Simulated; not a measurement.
# C2H4BP: single points with varied inputs, part 2 of 2

Gaussian basis; the settings change from run to run. Earlier steps stand in the parts before.

### 7 SVWN5/def2-mTZVPP

File in.yaml:

```yaml
crystal:
  periodic: [false, false, false]
  atoms:
    - {symbol: C, position_ang: [0.217178, 1.344164, -1.815074]}
    - {symbol: C, position_ang: [0.130338, 0.897368, -0.694917]}
    - {symbol: B, position_ang: [0.008701, 0.324430, 0.688524]}
    - {symbol: P, position_ang: [0.395239, -1.480110, 1.025583]}
    - {symbol: H, position_ang: [0.293193, 1.745913, -2.799203]}
    - {symbol: H, position_ang: [-0.200604, 1.040317, 1.621334]}
    - {symbol: H, position_ang: [-0.179071, -2.133769, -0.086212]}
    - {symbol: H, position_ang: [-0.572775, -1.795514, 2.004066]}
basis:
  gaussian: {orbitals: def2-mTZVPP}
hamiltonian: {xc: {name: SVWN5}}
output: {forces: true}
```

Command:

```console
dft run in.yaml --threads 2 --pin off --events-out ev --progress --plain --max-ram 4352MiB
```

Output (excerpt; [...] marks lines left out):

```text
Functional definition: SVWN5
  name "SVWN5"
  cite "Dirac, Proc. Camb. Phil. Soc. 26, 376 (1930) doi:10.1017/S0305004100016108"
  cite "Slater, Phys. Rev. 81, 385 (1951) doi:10.1103/PhysRev.81.385"
  cite "Vosko, Wilk & Nusair, Can. J. Phys. 58, 1200 (1980) doi:10.1139/p80-159"
[...]
1021 factors; their error is unknown
[...]
mean field -12041.07529744 eV, -442.5013554470 hartree, gradient 5.4e-5 eV, S^2 0.000000; 0 other end points of the search recorded, 0 dependent functions left out
[...]
reference -12041.07533409 eV, -442.5013567940 hartree; 18, 18 occupied and 86, 86 virtual orbitals, 1021 factors
Total energy: -12041.07533409 eV, -442.5013567940 hartree
Atom 0 at     0.217178     1.344164    -1.815074 Å, force     0.021355     0.140301    -0.338495 eV/Å
Atom 1 at     0.130338     0.897368    -0.694917 Å, force    -0.056117    -0.482811     1.061951 eV/Å
Atom 2 at     0.008701     0.324430     0.688524 Å, force     0.089682    -0.171288    -0.492543 eV/Å
Atom 3 at     0.395239    -1.480110     1.025583 Å, force     0.206933     0.436686    -0.033677 eV/Å
Atom 4 at     0.293193     1.745913    -2.799203 Å, force     0.026291     0.150042    -0.362682 eV/Å
Atom 5 at    -0.200604     1.040317     1.621334 Å, force    -0.027916     0.113472     0.187939 eV/Å
Atom 6 at    -0.179071    -2.133769    -0.086212 Å, force    -0.093893    -0.126030    -0.218552 eV/Å
Atom 7 at    -0.572775    -1.795514     2.004066 Å, force    -0.166334    -0.060371     0.196058 eV/Å
Dipole moment:    -0.110379    -0.074170    -0.153893 e Å
```

Run time: 0.9 s. Hardware: 2 threads of Arm Neoverse V1, shared host.

Largest force 1.168 eV/Å, dipole 0.98 D.

### 8 BHLYP/cc-pVTZ

This run has atoms shaken by 0.15 Å, density fitting with cc-pVTZ-jkfit, the search for lower states set to light.

File in.yaml:

```yaml
crystal:
  periodic: [false, false, false]
  atoms:
    - {symbol: C, position_ang: [0.448894, 1.549504, -1.969987]}
    - {symbol: C, position_ang: [0.257752, 0.817755, -0.798772]}
    - {symbol: B, position_ang: [0.029074, 0.413816, 0.445616]}
    - {symbol: P, position_ang: [0.341090, -1.516757, 0.884686]}
    - {symbol: H, position_ang: [0.470386, 1.770699, -2.887686]}
    - {symbol: H, position_ang: [-0.281160, 1.117304, 1.609407]}
    - {symbol: H, position_ang: [0.112077, -2.087633, 0.000189]}
    - {symbol: H, position_ang: [-0.579505, -2.158701, 2.180875]}
basis:
  gaussian: {orbitals: cc-pVTZ, fitting: {mean_field: cc-pVTZ-jkfit}}
hamiltonian: {xc: {name: BHLYP}}
scf: {lower_state_search: light}
```

Launched as before.

Output:

```text
Functional definition: BHLYP
  name "BHLYP"
  cite "Becke, J. Chem. Phys. 98, 1372 (1993) doi:10.1063/1.464304"
  cite "Becke, Phys. Rev. A 38, 3098 (1988) doi:10.1103/PhysRevA.38.3098"
  cite "Lee, Yang & Parr, Phys. Rev. B 37, 785 (1988) doi:10.1103/PhysRevB.37.785"
  parameter a = 0.5
  exchange = (1 - a)*b88_x + a*exact_x
  correlation = lyp_c
478 factors; integrals over basis functions are off by at most 7.5e-1 eV
mean field evaluation 1: about -12092.3224 eV, gradient 3.4e1 eV
mean field evaluation 2: about -12091.7651 eV, gradient 3.7e1 eV
mean field evaluation 4: about -12095.7289 eV, gradient 3.8e0 eV
mean field evaluation 8: about -12095.7812 eV, gradient 1.2e-1 eV
mean field evaluation 16: about -12095.7816 eV, gradient 1.3e-4 eV
mean field -12095.78156360 eV, -444.5117736470 hartree, gradient 4.9e-5 eV, S^2 0.000000; 0 other end points of the search recorded, 0 dependent functions left out
reference -12095.78174167 eV, -444.5117801910 hartree; 18, 18 occupied and 162, 162 virtual orbitals, 478 factors
Total energy: -12095.78174167 eV, -444.5117801910 hartree
```

It took 2 s on 2 threads of Arm Neoverse V1, shared host.

### 9 BHLYP/def2-TZVPP

Options: unrestricted orbitals, finite nuclei.

File in.yaml:

```yaml
crystal:
  periodic: [false, false, false]
  atoms:
    - {symbol: C, position_ang: [0.217178, 1.344164, -1.815074]}
    - {symbol: C, position_ang: [0.130338, 0.897368, -0.694917]}
    - {symbol: B, position_ang: [0.008701, 0.324430, 0.688524]}
    - {symbol: P, position_ang: [0.395239, -1.480110, 1.025583]}
    - {symbol: H, position_ang: [0.293193, 1.745913, -2.799203]}
    - {symbol: H, position_ang: [-0.200604, 1.040317, 1.621334]}
    - {symbol: H, position_ang: [-0.179071, -2.133769, -0.086212]}
    - {symbol: H, position_ang: [-0.572775, -1.795514, 2.004066]}
basis:
  gaussian: {orbitals: def2-TZVPP, nuclear_model: gaussian}
magnetization: {spin_polarized: true, initial_magnetization: 0}
hamiltonian: {xc: {name: BHLYP}}
output: {forces: true}
```

Launched as before.

Output (excerpt; [...] marks lines left out):

```text
Functional definition: BHLYP
  name "BHLYP"
  cite "Becke, J. Chem. Phys. 98, 1372 (1993) doi:10.1063/1.464304"
  cite "Becke, Phys. Rev. A 38, 3098 (1988) doi:10.1103/PhysRevA.38.3098"
  cite "Lee, Yang & Parr, Phys. Rev. B 37, 785 (1988) doi:10.1103/PhysRevB.37.785"
[...]
1199 factors; their error is unknown
[...]
mean field -12101.73436719 eV, -444.7305351440 hartree, gradient 4.8e-5 eV, S^2 0.000000; 0 other end points of the search recorded, 0 dependent functions left out
[...]
reference -12101.73454524 eV, -444.7305416872 hartree; 18, 18 occupied and 173, 173 virtual orbitals, 1199 factors
Total energy: -12101.73454524 eV, -444.7305416872 hartree
Atom 0 at     0.217178     1.344164    -1.815074 Å, force    -0.064831    -0.324006     0.845079 eV/Å
Atom 1 at     0.130338     0.897368    -0.694917 Å, force     0.074036     0.510113    -1.188500 eV/Å
Atom 2 at     0.008701     0.324430     0.688524 Å, force    -0.036514     0.213546     0.212385 eV/Å
Atom 3 at     0.395239    -1.480110     1.025583 Å, force    -0.267688    -0.271668     0.004909 eV/Å
Atom 4 at     0.293193     1.745913    -2.799203 Å, force    -0.025765    -0.146258     0.346474 eV/Å
Atom 5 at    -0.200604     1.040317     1.621334 Å, force     0.041590    -0.160922    -0.249662 eV/Å
Atom 6 at    -0.179071    -2.133769    -0.086212 Å, force     0.102183     0.123817     0.215127 eV/Å
Atom 7 at    -0.572775    -1.795514     2.004066 Å, force     0.176990     0.055378    -0.185812 eV/Å
Dipole moment:    -0.118347     0.010167    -0.167335 e Å
```

Run time: 6 s. Hardware: 2 threads of Arm Neoverse V1, shared host; peak memory 0.47 GiB.

Largest force 1.295 eV/Å, dipole 0.99 D, ⟨S²⟩ 0.000.

### 10 B97M-V/def2-SVP

This run has multiplicity 3, a point charge of -1.00 e beside it.

in.yaml: that of step 9 with these lines changed.

```diff
@@ -12,5 +12,5 @@
 basis:
-  gaussian: {orbitals: def2-TZVPP, nuclear_model: gaussian}
-magnetization: {spin_polarized: true, initial_magnetization: 0}
-hamiltonian: {xc: {name: BHLYP}}
+  gaussian: {orbitals: def2-SVP, point_charges: [{charge: -1.00, position_ang: [3.269, 0.804, 0.888]}]}
+magnetization: {spin_polarized: true, initial_magnetization: 2}
+hamiltonian: {xc: {name: B97M-V}}
 output: {forces: true}
```

Launched as before.

Output (excerpt; [...] marks lines left out):

```text
Functional definition: B97M-V
  name "B97M-V"
  cite "Mardirossian & Head-Gordon, J. Chem. Phys. 142, 074111 (2015) doi:10.1063/1.4907719"
  cite "Becke, J. Chem. Phys. 107, 8554 (1997) doi:10.1063/1.475007"
  cite "Vydrov & Van Voorhis, J. Chem. Phys. 133, 244103 (2010) doi:10.1063/1.3521275"
  # Of w^i u^j: cxij and so on, Table III.
[...]
  gx(w, u) = cx00 + cx01*u + cx02*u^2 + (cx10 + cx11*u)*w
  gss(w, u) = css00 + css02*u^2 + css10*w + (css32*w^3 + css42*w^4)*u^2
  gos(w, u) = cos00 + cos01*u + cos03*u^3 + cos10*w + cos32*w^3*u^2
[...]
      + integral(e_c_pw_mod_opposite_spin*gos(b97_w_opposite, b97_u_opposite)) + vv10(b, c)
909 factors; their error is unknown
[...]
mean field -12091.79826622 eV, -444.3653901683 hartree, gradient 2.1e-5 eV, S^2 2.012682; 4 other end points of the search recorded, 0 dependent functions left out
[...]
reference -12091.79831600 eV, -444.3653919976 hartree; 19, 17 occupied and 61, 63 virtual orbitals, 909 factors
Total energy: -12091.79831600 eV, -444.3653919976 hartree
Atom 0 at     0.217178     1.344164    -1.815074 Å, force     0.116395     1.589594    -4.140176 eV/Å
Atom 1 at     0.130338     0.897368    -0.694917 Å, force    -0.354608    -2.408624     5.262773 eV/Å
Atom 2 at     0.008701     0.324430     0.688524 Å, force     0.310755     1.790314    -1.893966 eV/Å
Atom 3 at     0.395239    -1.480110     1.025583 Å, force     0.725511     0.294112     0.125812 eV/Å
Atom 4 at     0.293193     1.745913    -2.799203 Å, force     0.085051     0.032644    -0.002793 eV/Å
Atom 5 at    -0.200604     1.040317     1.621334 Å, force    -0.141325    -0.056961     0.567543 eV/Å
Atom 6 at    -0.179071    -2.133769    -0.086212 Å, force    -0.283680    -0.567005    -0.276913 eV/Å
Atom 7 at    -0.572775    -1.795514     2.004066 Å, force    -0.385180    -0.526545     0.315108 eV/Å
Dipole moment:     0.349837    -0.248861     0.002586 e Å
```

Run time: 11 s. Hardware: 2 threads of Arm Neoverse V1, shared host; peak memory 0.25 GiB.

Largest force 5.799 eV/Å, dipole 2.06 D, ⟨S²⟩ 2.013.

### 11 The runs in one table

| level | charge | multiplicity | geometry | functions | energy (eV) | time |
| --- | --- | --- | --- | --- | --- | --- |
| PBE-QIDH/def2-TZVP | 0 | 1 | scaled | 154 | -12092.734 | 12 s |
| rPW86-PBE/x2c-TZVPPall | 0 | 3 | relaxed | 191 | -12140.237 | 13 s |
| revPBE/cc-pVTZ-DK | 0 | 1 | relaxed, point charge | 180 | -12124.977 | 1.8 s |
| rPW86-PBE/def2-TZVP | -1 | 2 | shaken | 154 | -12115.814 | 14 s |
| SPW92/def2-TZVPD | 0 | 1 | shaken, point charge | 190 | -12020.171 | 1.4 s |
| SVWN5/def2-mTZVPP | 0 | 1 | relaxed | 104 | -12041.075 | 0.9 s |
| BHLYP/cc-pVTZ | 0 | 1 | shaken | 180 | -12095.782 | 2 s |
| BHLYP/def2-TZVPP | 0 | 1 | relaxed | 191 | -12101.735 | 6 s |
| B97M-V/def2-SVP | 0 | 3 | relaxed, point charge | 80 | -12091.798 | 11 s |

### 12 Summary of results

The summary covers parts 1 to 2.

```
                                         quantity                      value
                                             runs                          9
                                         quickest   SVWN5/def2-mTZVPP, 0.9 s
                                          slowest  rPW86-PBE/def2-TZVP, 14 s
spread of total energies, same state and geometry                    60.7 eV
                  dipole, same state and geometry             0.98 to 0.99 D
```

**Reading.** rPW86-PBE/def2-TZVP took 15 times as long as SVWN5/def2-mTZVPP. The jobs differ in tasks and options as well as level. At the PBE0-D4/def2-TZVP geometry and in the same state, runs without warnings or point charges leave forces up to 1.30 eV/Å (BHLYP/def2-TZVPP).
